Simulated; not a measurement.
# ZnSi2N: from a guess to a relaxed structure, part 3 of 3

Where does this trial cell of ZnSi2N go when cell and atoms are let free?

DFT PBE, scalar-relativistic, plane waves, PAW.

### Step 6. Relaxation on the finer mesh

The end of the coarse run is made exact in the group found at a tolerance of 0.06 Å and reduced to its primitive cell.

The input, input.yaml:

```yaml
crystal:
  lattice:
    - [3.3505264168, 0.0, 0.0]
    - [0.0, 3.3505264168, 0.0]
    - [0.0, 0.0, 4.6578842581]
  atoms:
    - { symbol: Zn, position: [0.0, 0.0, 0.0] }
    - { symbol: Si, position: [0.0, 0.0, 0.5] }
    - { symbol: Si, position: [0.5, 0.5, 0.0] }
    - { symbol: "N", position: [0.5, 0.5, 0.5] }
basis:
  ecutwfc: 420
kpoints:
  mp_grid: { grid: [14, 14, 10] }
hamiltonian:
  xc: pbe
scf:
  occupations: { method: gaussian, width: 0.1 }
output:
  forces: true
  stress: true
  eigenvalues: true
  write_density: true
  write_potential: true
  elf: true
  volumetric_format: npy
relax:
  adjacent_minimum: "off"
  f_tol: 0.01
  max_steps: 80
  cell: { stress_tol: 0.05 }
```

Started as:

```bash
$ dft run input.yaml --threads 1 --pin off --max-ram 2560MiB --backend cpu --events-out ev --progress --plain --runs-dir out
```

The program printed, cut to the lines that bear on the results:

```text
Warning: RAYON_NUM_THREADS=1 ignored (pool sized by the plan → 1); use --threads N
[...]
Pseudopotentials: kind: paw
Pseudopotential: Zn, paw, valence charge 12, recommended cutoff 420 eV (normal), Zn.paw
Pseudopotential: Si, paw, valence charge 4, recommended cutoff 420 eV (normal), Si.paw
Pseudopotential: N, paw, valence charge 5, recommended cutoff 420 eV (normal), N.paw
Functional definition: PBE
[...]
Crystal: 4 atoms, lattice volume = 52.290 Å³
[...]
  cell:  # Å, volume = 52.0723 Å³
    - [3.3381108718108665, -8.628168301239469e-35, 0.0]
    - [-8.628168301239469e-35, 3.3381108718108665, 0.0]
    - [0.0, 0.0, 4.67309820335769]
  atoms:
    - { symbol: Zn, position: [2.653743968421465e-35, 9.823483754072054e-37, 0.0] }
    - { symbol: Si, position: [2.2664180375466238e-35, -2.778642547580381e-36, 0.5] }
    - { symbol: Si, position: [0.5, 0.5, 0.0] }
    - { symbol: N, position: [0.5, 0.5, 0.5] }
```

It took 55 s on 1 thread of Intel Xeon at 2.70GHz, shared host; peak memory 0.5 GiB.

Relaxation path:

| step | energy from step 1 (eV/cell) | largest force component (eV/Å) | pressure (GPa) | volume (Å³) |
| --- | --- | --- | --- | --- |
| 1 | 0.0000 | 0.0000 | -0.41 | 52.29 |
| 2 | -0.0008 | 0.0000 | -0.16 | 52.17 |
| 3 | -0.0014 | 0.0000 | 0.02 | 52.07 |
| 4 | -0.0012 | 0.0000 | 0.01 | 52.07 |

Step 1 is the start. Step 4 repeats the geometry before it on a plane-wave basis chosen anew for that cell, so its energy need not be comparable with the rows above.

|  | before | after | change |
| --- | --- | --- | --- |
| a (Å) | 3.351 | 3.338 | -0.4 % |
| b (Å) | 3.351 | 3.338 | -0.4 % |
| c (Å) | 4.658 | 4.673 | +0.3 % |
| volume (Å³/atom) | 13.07 | 13.02 | -0.4 % |
| shortest distance (Å) | 2.329 | 2.337 | +0.3 % |
| space group (0.01 Å) | P4/mmm | P4/mmm | same |

The run keeps the 16 symmetry operations of the start, so it could not have lowered the symmetry.

Density in a lattice plane of the grid's cell (edges 3.34 and 4.67 Å, at 0.000 of the third edge), which holds Zn and Si.

Ten even steps from ' ' (0.03 e/Å³) to '@' (45.28 e/Å³):
```
++--..                          ..--
....                              ..
                                    
                                    
                                    
                                    
                                    
                                    
                                    
                                    
                                    
                                    
                                    
                                    
                                    
                                    
                                    
....                              ..
++--..                          ..--
@@**::                          ::**
```
Columns run along the first of these edges and rows up along the second, over one cell in 18 and 20 even steps from the bottom left corner. Atoms in the plane (fractional): Zn at (0.00, 0.00), Si at (0.00, 0.50).

ELF in the same plane.

Ten even steps from '0' (0.00) to '9' (0.90):
```
000122233333222100
001122232223222110
122222222122222222
444333211111233344
777653210001235677
999864210001246899
999875210001257899
777765311011356777
654555321112355545
864455321112355446
654555321112355545
777765311011356777
999875210001257899
999864210001246899
777653210001235677
444333211111233344
122222222122222222
001122232223222110
000122233333222100
000012333333321000
```
Columns run along the first of these edges and rows up along the second, over one cell in 18 and 20 even steps from the bottom left corner. Atoms in the plane (fractional): Zn at (0.00, 0.00), Si at (0.00, 0.50).

Both are smooth fields of the valence electrons: close to the nuclei they are not physical.

Outside the cores ELF peaks at 0.91 on the Si–Zn line, 0.8 Å from Si; 0.83 in the shell around N, 0.7 Å from N; 0.64 on the Si–N line, 0.8 Å from Si.

### Step 7. Changing settings: xc r2scan, ecutwfc left out

The input, input.yaml:

```yaml
crystal:
  lattice:
    - [3.3381108718, 0.0, 0.0]
    - [0.0, 3.3381108718, 0.0]
    - [0.0, 0.0, 4.6730982034]
  atoms:
    - { symbol: Zn, position: [0.0, 0.0, 0.0] }
    - { symbol: Si, position: [0.0, 0.0, 0.5] }
    - { symbol: Si, position: [0.5, 0.5, 0.0] }
    - { symbol: "N", position: [0.5, 0.5, 0.5] }
kpoints:
  mp_grid: { grid: [14, 14, 10] }
hamiltonian:
  xc: r2scan
scf:
  occupations: { method: gaussian, width: 0.1 }
output:
  forces: true
  eigenvalues: true
  stress: true
```

Started as:

```bash
$ dft run input.yaml --threads 1 --pin off --max-ram 2560MiB --backend cpu --events-out ev --progress --plain --runs-dir out
```

The program printed, cut to the lines that bear on the results:

```text
Warning: RAYON_NUM_THREADS=1 ignored (pool sized by the plan → 1); use --threads N
[...]
Pseudopotentials: kind: paw
Pseudopotential: Zn, paw, valence charge 12, recommended cutoff 500 eV (meta_gga), Zn.paw
Pseudopotential: Si, paw, valence charge 4, recommended cutoff 500 eV (meta_gga), Si.paw
Pseudopotential: N, paw, valence charge 5, recommended cutoff 500 eV (meta_gga), N.paw
Functional definition: r2SCAN
[...]
Crystal: 4 atoms, lattice volume = 52.072 Å³
[...]
  atom   4  N      0.00000000     0.00000000     0.00000000
[...]
--- Stress (GPa, compression-positive) ---
       -2.847893       0.000000       0.000000
        0.000000      -2.847893       0.000000
        0.000000       0.000000      -2.716760
  P = ⅓ Tr σ = -2.8042 GPa (-28.042 kbar)
--- Band table (eV; the first three rows and the last of 216) ---
  k-point 0: bands = ["-6.3710", "-0.7533", "1.1116", "1.1776", "1.3623", "1.5673", "1.5673", "3.1633", "6.4390", "6.5697", "6.5697", "10.4480", "11.2952", "11.2952", "14.2990", "16.2682", "17.4259"]
[...]
```

Run time: 29 s. Hardware: 1 thread of Intel Xeon at 2.70GHz, shared host; peak memory 0.6 GiB.

```csv
run,ending,energy change,pressure (GPa),gap (eV),force (eV/Å),cycles,time
step 6,converged,-,0.0,0.00,0.00,-,55 s
variant,converged,not comparable,-2.8,0.00,0.00,9,29 s
```

After a change of functional the difference of the totals has no physical meaning; the pressure goes from 0.0 to -2.8 GPa. The cutoff changed too.

### Step 8. Summary of results

This closing draws on all 3 parts. Changes of volume or cell count from the first structure of part 1.

```
                                                              quantity                                                                      value
                                symmetry at the end (tolerance 0.05 Å)                                               space group P4/mmm (No. 123)
                                                     conventional cell  a = 3.338 Å, b = 3.338 Å, c = 4.673 Å, α = 90.00°, β = 90.00°, γ = 90.00°
                                                                volume                                                              13.02 Å³/atom
energy over the elements (uncorrected; H, N, O, F and Cl as molecules)                                                              +0.80 eV/atom
                                                       gap on the mesh                                                               none (metal)
```

In words: The space group P4/mmm (No. 123) is kept, and the volume per atom shrinks by 9.2 % from the first guess. The formation energy is positive, so the separate elements lie lower. No finished test with a distortion of lower symmetry is shown, so the end may be a saddle point. A spin-polarised run here lost its starting moments, which speaks against magnetism, though one start doesn't rule it out. Other magnetic orders were not searched.
